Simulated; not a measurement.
# Si: scans of the energy surface

Aim: for Si, disturb the structure and relax it again.

Computed with an electronic-structure code (DFT r2SCAN, scalar-relativistic, plane waves, PAW, unless a step's input says otherwise).

1 further run of the same task is left out (set aside as unsound or not needed).

### 1 The starting structure

The structure is tetragonal, space group I4/mmm (No. 139). The conventional cell has a = 6.655 Å, b = 6.655 Å, c = 3.844 Å, α = 90.00°, β = 90.00°, γ = 90.00°. Si (site symmetry m2m) is surrounded by 4 Si at 2.34 to 2.38 Å.

As a file:

```
CELL_PARAMETERS angstrom
-3.32733 3.32733 1.92188
3.32733 -3.32733 1.92188
3.32733 3.32733 -1.92188
ATOMIC_POSITIONS crystal
Si 0.17875 0.17875 0.35751
Si 0.82125 0.82125 0.64249
Si 0.17875 0.82125 0.00000
Si 0.82125 0.17875 0.00000
```

It goes back to an entry of the Materials Project, which need not be the stable form.

This cell was relaxed beforehand with the same method: volume 21.28 Å³/atom, gap on the mesh 0.48 eV.

### 2 The reference: the undisturbed cell on the scan's mesh

input.yaml

```yaml
crystal:
  lattice:
    - [-3.3273296547, 3.3273296547, 1.9218805219]
    - [3.3273296547, -3.3273296547, 1.9218805219]
    - [3.3273296547, 3.3273296547, -1.9218805219]
  atoms:
    - { symbol: Si, position: [0.1787531995, 0.1787531995, 0.357506399] }
    - { symbol: Si, position: [0.8212468005, 0.8212468005, 0.642493601] }
    - { symbol: Si, position: [0.1787531995, 0.8212468005, 0.0] }
    - { symbol: Si, position: [0.8212468005, 0.1787531995, 0.0] }
basis:
  ecutwfc: 500
kpoints:
  mp_grid: { grid: [8, 8, 8] }
hamiltonian:
  xc: r2scan
scf:
  occupations: { method: gaussian, width: 0.05 }
output:
  forces: true
  stress: true
  eigenvalues: true
  write_density: true
  write_potential: true
  elf: true
  volumetric_format: npy
```

Started as:

```
dft run input.yaml --threads 1 --pin off --max-ram 2560MiB --backend cpu --events-out ev --progress --plain --runs-dir out
```

Output (excerpt; [...] marks lines left out):

```text
Warning: RAYON_NUM_THREADS=1 ignored (pool sized by the plan → 1); use --threads N
[...]
Pseudopotentials: kind: paw
Pseudopotential: Si, paw, valence charge 4, recommended cutoff 500 eV (meta_gga), Si.paw
Functional definition: r2SCAN
[...]
Crystal: 4 atoms, lattice volume = 85.109 Å³
Basis set: ecut = 500 eV, 2111 PW (Γ), exchange–correlation on 160×160×160 points (64 copies of the dense FFT grid, shifted against one another)
Bands: 12, of which v1, the nominal top of the filled ones, is band 8 counted from 1 (7 counted from 0)
Symmetry: 16 space group operations
Space group: I4/mmm (ITA 139), of the structure as read, at distance tolerance 4.4e-5 Å
k-points: 59 of 512
[...]
SCF converged after 6 iterations
Free energy (F): -2555.797090 eV
[...]
E sigma→0 (E₀):  -2555.797090 eV
Fermi energy:    5.974736 eV
[...]
--- Forces (eV/Å), atoms counted from 1 ---
  atom   1  Si     0.00256117     0.00256117     0.00000000
  atom   2  Si    -0.00256117    -0.00256117     0.00000000
  atom   3  Si    -0.00256117     0.00256117     0.00000000
  atom   4  Si     0.00256117    -0.00256117     0.00000000
[...]
--- Stress (GPa, compression-positive) ---
        0.001916       0.000000       0.000000
        0.000000       0.001916       0.000000
        0.000000       0.000000       0.058921
  P = ⅓ Tr σ = 0.0209 GPa (0.209 kbar)
--- Band table (eV; the first three rows and the last of 59) ---
  k-point 0: bands = ["-6.8807", "-2.4202", "-0.0579", "-0.0579", "1.8042", "4.1720", "4.1720", "5.1527", "7.3149", "7.6089", "7.6089", "8.2786"]
[...]
```

Run time: 15 s. Hardware: 1 thread of Arm Neoverse V1, shared host; peak memory 0.63 GiB.

Axes a, b and c in the maps are those of this run's conventional cell (a, b, c = 6.655, 6.655, 3.844 Å).

Density in a lattice plane of the grid's cell (edges 6.65 and 6.65 Å, at 0.000 of the third edge), which holds Si.

Ten even steps from ' ' (0.02 e/Å³) to '@' (0.55 e/Å³):
```
====**%%@@@@##++::..          ..::++##@@@@%%**==
****##********++--..          ..--++********##**
@@@@##--....--++--..          ..--++--....--##@@
@@@@%%--....==++==::..      ..::==++==....--%%@@
######++--==****==::..      ..::==****==--++####
========++++++==--..          ..--==++++++======
....::::------::....          ....::------::::..
      ..........                  ..........    
                                                
                                                
                                                
      ..........                  ..........    
....::::------::....          ....::------::::..
========++++++==--..          ..--==++++++======
######++--==****==::..      ..::==****==--++####
@@@@%%--....==++==::..      ..::==++==....--%%@@
@@@@##--....--++--..          ..--++--....--##@@
****##********++--..          ..--++********##**
====**%%@@@@##++::..          ..::++##@@@@%%**==
----++%%@@@@##==::..          ..::==##@@@@%%++--
```
Columns run along the first of these edges and rows up along the second, over one cell in 24 and 20 even steps from the bottom left corner. Atoms in the plane (fractional): Si at (0.18, 0.18), Si at (0.82, 0.82), Si at (0.82, 0.18), Si at (0.18, 0.82).

ELF in the same plane.

Values, 12 rows by 12 columns:
```
0.64 0.63 0.70 0.77 0.55 0.13 0.01 0.13 0.55 0.77 0.71 0.63
0.94 0.70 0.45 0.23 0.46 0.15 0.02 0.15 0.46 0.23 0.45 0.71
0.93 0.77 0.23 0.47 0.56 0.16 0.03 0.16 0.56 0.47 0.23 0.77
0.70 0.55 0.46 0.56 0.39 0.09 0.02 0.09 0.39 0.56 0.46 0.55
0.15 0.13 0.15 0.16 0.09 0.03 0.01 0.03 0.09 0.16 0.15 0.13
0.01 0.01 0.02 0.03 0.02 0.01 0.01 0.01 0.02 0.03 0.02 0.01
0.15 0.13 0.15 0.16 0.09 0.03 0.01 0.03 0.09 0.16 0.15 0.13
0.70 0.55 0.46 0.56 0.39 0.09 0.02 0.09 0.39 0.56 0.46 0.55
0.93 0.77 0.23 0.47 0.56 0.16 0.03 0.16 0.56 0.47 0.23 0.77
0.94 0.71 0.45 0.23 0.46 0.15 0.02 0.15 0.46 0.23 0.45 0.70
0.64 0.63 0.71 0.77 0.55 0.13 0.01 0.13 0.55 0.77 0.70 0.63
0.23 0.64 0.94 0.93 0.70 0.15 0.01 0.15 0.70 0.93 0.94 0.64
```
Columns run along the first of these edges and rows up along the second, over one cell in 12 and 12 even steps from the bottom left corner. Atoms in the plane (fractional): Si at (0.18, 0.18), Si at (0.82, 0.82), Si at (0.82, 0.18), Si at (0.18, 0.82).

Both are smooth fields of the valence electrons: close to the nuclei they are not physical.

The highest ELF values outside the cores: 0.96 on the Si–Si line, 1.2 Å from Si.

The reference gives a free energy of -2555.7971 eV, pressure 0.02 GPa, largest force 0.004 eV/Å and gap on the mesh 0.44 eV.

### 3 Breaking the symmetry

All atoms moved at random, sigma 0.25 Å a component, cell strained at random, sigma 0.06. Displacements in the unstrained cell, with the mean shift removed:

```tsv
atom	ux (Å)	uy (Å)	uz (Å)
Si1	0.125	-0.110	-0.053
Si2	-0.263	0.275	0.183
Si3	0.183	0.237	0.055
Si4	-0.045	-0.402	-0.185
```

Strain (xx, yy, zz, yz, xz, xy; engineering shear): (0.0544, -0.0239, -0.0234, 0.0240, -0.0670, 0.0454).

### 4 Single point of the disturbed structure

input.yaml

```yaml
crystal:
  lattice:
    - [-3.4970650296, 3.1953536707, 2.0283044909]
    - [3.3683554483, -3.1492785523, 1.7257017494]
    - [3.6481634268, 3.3003769494, -1.9485351679]
  atoms:
    - { symbol: Si, position: [0.1483757372, 0.1836233701, 0.3597213504] }
    - { symbol: Si, position: [0.9101941481, 0.8294301577, 0.6443368644] }
    - { symbol: Si, position: [0.2286289697, 0.8629803881, 0.0630871905] }
    - { symbol: Si, position: [0.712801145, 0.123966084, -0.0671454054] }
basis:
  ecutwfc: 500
kpoints:
  mp_grid: { grid: [8, 8, 8] }
hamiltonian:
  xc: r2scan
scf:
  occupations: { method: gaussian, width: 0.05 }
output:
  forces: true
  stress: true
  eigenvalues: true
```

Started as:

```
dft run input.yaml --threads 1 --pin off --max-ram 2560MiB --backend cpu --events-out ev --progress --plain --runs-dir out
```

Output (excerpt; [...] marks lines left out):

```text
Warning: RAYON_NUM_THREADS=1 ignored (pool sized by the plan → 1); use --threads N
[...]
[... 3 set-up lines as earlier in the session ...]
[...]
Crystal: 4 atoms, lattice volume = 85.399 Å³
Basis set: ecut = 500 eV, 2163 PW (Γ), exchange–correlation on 160×144×160 points (64 copies of the dense FFT grid, shifted against one another)
[...]
  atom   3  Si     1.41467555    -0.85453046    -2.41864017
  atom   4  Si    -1.86995385     2.22242376     2.62911400
[...]
--- Stress (GPa, compression-positive) ---
       -3.748865      -0.417873      -4.266412
       -0.417874      -2.929469      -4.361398
       -4.266412      -4.361398       5.601272
  P = ⅓ Tr σ = -0.3590 GPa (-3.590 kbar)
--- Band table (eV; the first three rows and the last of 260) ---
  k-point 0: bands = ["-6.8787", "-2.9016", "-0.3356", "0.6365", "2.5516", "3.8474", "4.8875", "5.5720", "6.0930", "7.2080", "7.8301", "8.2480"]
[...]
```

Wall time 67 s (1 thread of Arm Neoverse V1, shared host); peak memory 0.73 GiB.

[end of part 1 of 3]
